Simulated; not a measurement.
# CH3NO2Si: inputs that go wrong

Aim: try 3 inputs for CH3NO2Si as typed, read how each ends, and find what has to change.

Computed with an electronic-structure code, Gaussian basis. Level: the settings change from run to run.

## Step 1: The molecule

An earlier PBE0-D4 in a triple-zeta def2 set relaxation fixed the geometry.

8 atoms, charge 0, spin multiplicity 1.

Atoms are counted from 1 here; the program's logs count them from 0.

Angles: C2–O1–H6 106.7°, O1–C2–N3 129.0°, O1–C2–Si4 172.8°, O1–C2–O5 115.5°, N3–C2–Si4 58.2°, N3–C2–O5 115.6°, Si4–C2–O5 57.3°, C2–N3–Si4 82.8°, C2–Si4–N3 39.0°, C2–Si4–O5 41.2°, C2–Si4–H7 123.9°, C2–Si4–H8 123.9°, N3–Si4–O5 80.2°, N3–Si4–H7 118.4°, N3–Si4–H8 118.3°, O5–Si4–H7 112.1°, O5–Si4–H8 112.1°, H7–Si4–H8 111.7° and more.

## Step 2: Input 1

in.yaml reads:

```yaml
crystal:
  periodic: [false, false, false]
  atoms:
    - {symbol: O, position_ang: [-0.371034, 2.020019, 0.302287]}
    - {symbol: C, position_ang: [-0.150546, 0.742172, 0.078121]}
    - {symbol: N, position_ang: [-0.602036, -0.004451, -0.872915]}
    - {symbol: Si, position_ang: [0.336302, -1.229099, -0.060303]}
    - {symbol: O, position_ang: [0.662709, 0.125928, 0.968991]}
    - {symbol: H, position_ang: [-0.959210, 2.328255, -0.399631]}
    - {symbol: H, position_ang: [1.558582, -1.732087, -0.723083]}
    - {symbol: H, position_ang: [-0.382667, -2.307939, 0.650633]}
basis:
  gaussian: {orbitals: cc-pVTZ-DK}
hamiltonian: {xc: {name: HF}}
correlation: {method: mp2, frozen_orbitals: {O: 0}}
output: {forces: true}
```

The run is started by

```sh
dft run in.yaml --threads 2 --pin off --events-out ev --progress --plain --max-ram 4352MiB
```

The log of the run:

```text
Functional definition: HF
  name "HF"
  cite "Fock, Z. Phys. 61, 126 (1930) doi:10.1007/BF01340294"
  parent pbe
  exchange = exact_x
  correlation = 0
Error: "frozen_orbitals" has no count for C
```

Wall time 0.05 s (2 threads of INTEL XEON PLATINUM 8581C at 2.30GHz, shared host).

**Diagnosis.** Refused before any calculation. Frozen orbitals are typed for one element alone, and the program wants a count for each. Fix: leave frozen_orbitals out, or give every element a count that its core really has.

## Step 3: Input 2

in.yaml reads:

```yaml
crystal:
  periodic: [false, false, false]
  atoms:
    - {symbol: O, position_ang: [-0.371034, 2.020019, 0.302287]}
    - {symbol: C, position_ang: [-0.150546, 0.742172, 0.078121]}
    - {symbol: N, position_ang: [-0.602036, -0.004451, -0.872915]}
    - {symbol: Si, position_ang: [0.336302, -1.229099, -0.060303]}
    - {symbol: O, position_ang: [0.662709, 0.125928, 0.968991]}
    - {symbol: H, position_ang: [-0.959210, 2.328255, -0.399631]}
    - {symbol: H, position_ang: [1.558582, -1.732087, -0.723083]}
    - {symbol: H, position_ang: [-0.382667, -2.307939, 0.650633]}
basis:
  gaussian: {orbitals: pcseg-2}
hamiltonian: {xc: {name: HF}}
correlation: {method: mp2, frozen_orbitals: {O: 9}}
scf: {lower_state_search: light}
```

Same command.

The log of the run:

```text
Functional definition: HF
  name "HF"
  cite "Fock, Z. Phys. 61, 126 (1930) doi:10.1007/BF01340294"
  parent pbe
  exchange = exact_x
  correlation = 0
Error: "frozen_orbitals" has no count for C
```

Run time: 0.05 s. Hardware: 2 threads of INTEL XEON PLATINUM 8581C at 2.30GHz, shared host.

Diagnosis: Refused before any calculation. Frozen orbitals are typed for one element alone, and the program wants a count for each. Cure: leave frozen_orbitals out, or give every element a count that its core really has.

## Step 4: Input 3

in.yaml reads:

```yaml
crystal:
  periodic: [false, false, false]
  atoms:
    - {symbol: O, position_ang: [-0.371246, 1.977679, 0.345254]}
    - {symbol: C, position_ang: [-0.122788, 0.750225, 0.074878]}
    - {symbol: N, position_ang: [-0.657716, -0.038817, -0.842572]}
    - {symbol: Si, position_ang: [0.330335, -1.156611, -0.048691]}
    - {symbol: O, position_ang: [0.729274, 0.105766, 1.013387]}
    - {symbol: H, position_ang: [-0.964437, 2.290834, -0.388535]}
    - {symbol: H, position_ang: [1.551687, -1.786713, -0.739325]}
    - {symbol: H, position_ang: [-0.393365, -2.287707, 0.669101]}
basis:
  gaussian: {orbitals: STO-3G, fitting: {mean_field: cc-pVTZ-jkfit}}
total_charge: -1
magnetization: {spin_polarized: true, initial_magnetization: 1}
hamiltonian: {xc: {name: HF}}
correlation: {method: mp2, frozen_orbitals: {O: 0}}
output: {forces: true}
```

Same command.

The log of the run:

```text
Functional definition: HF
  name "HF"
  cite "Fock, Z. Phys. 61, 126 (1930) doi:10.1007/BF01340294"
  parent pbe
  exchange = exact_x
  correlation = 0
Error: "frozen_orbitals" has no count for C
```

Run time: 0.05 s. Hardware: 2 threads of INTEL XEON PLATINUM 8581C at 2.30GHz, shared host.

**Diagnosis.** Refused before any calculation. Frozen orbitals are typed for one element alone, and the program wants a count for each. It also asks for charge -1 and multiplicity 2, another species or state than the molecule above. Its coordinates are also moved off the relaxed structure. To mend it, leave frozen_orbitals out, or give every element a count that its core really has, and set charge and spin to those of the species named.

## Step 5: How the tries ended

```tsv
input	level	ended	cause	time
1	MP2/cc-pVTZ-DK	refused	frozen orbitals are typed for one element alone, and the program wants a count for each	0.05 s
2	MP2/pcseg-2	refused	frozen orbitals are typed for one element alone, and the program wants a count for each	0.05 s
3	MP2/STO-3G	refused	frozen orbitals are typed for one element alone, and the program wants a count for each	0.05 s
```

In words: 3 refused. A refusal costs next to no computing time.

Hardware used for the timed runs behind this: 2 threads of Intel Xeon Platinum 8581C. The machines were shared, and the program was a development build.
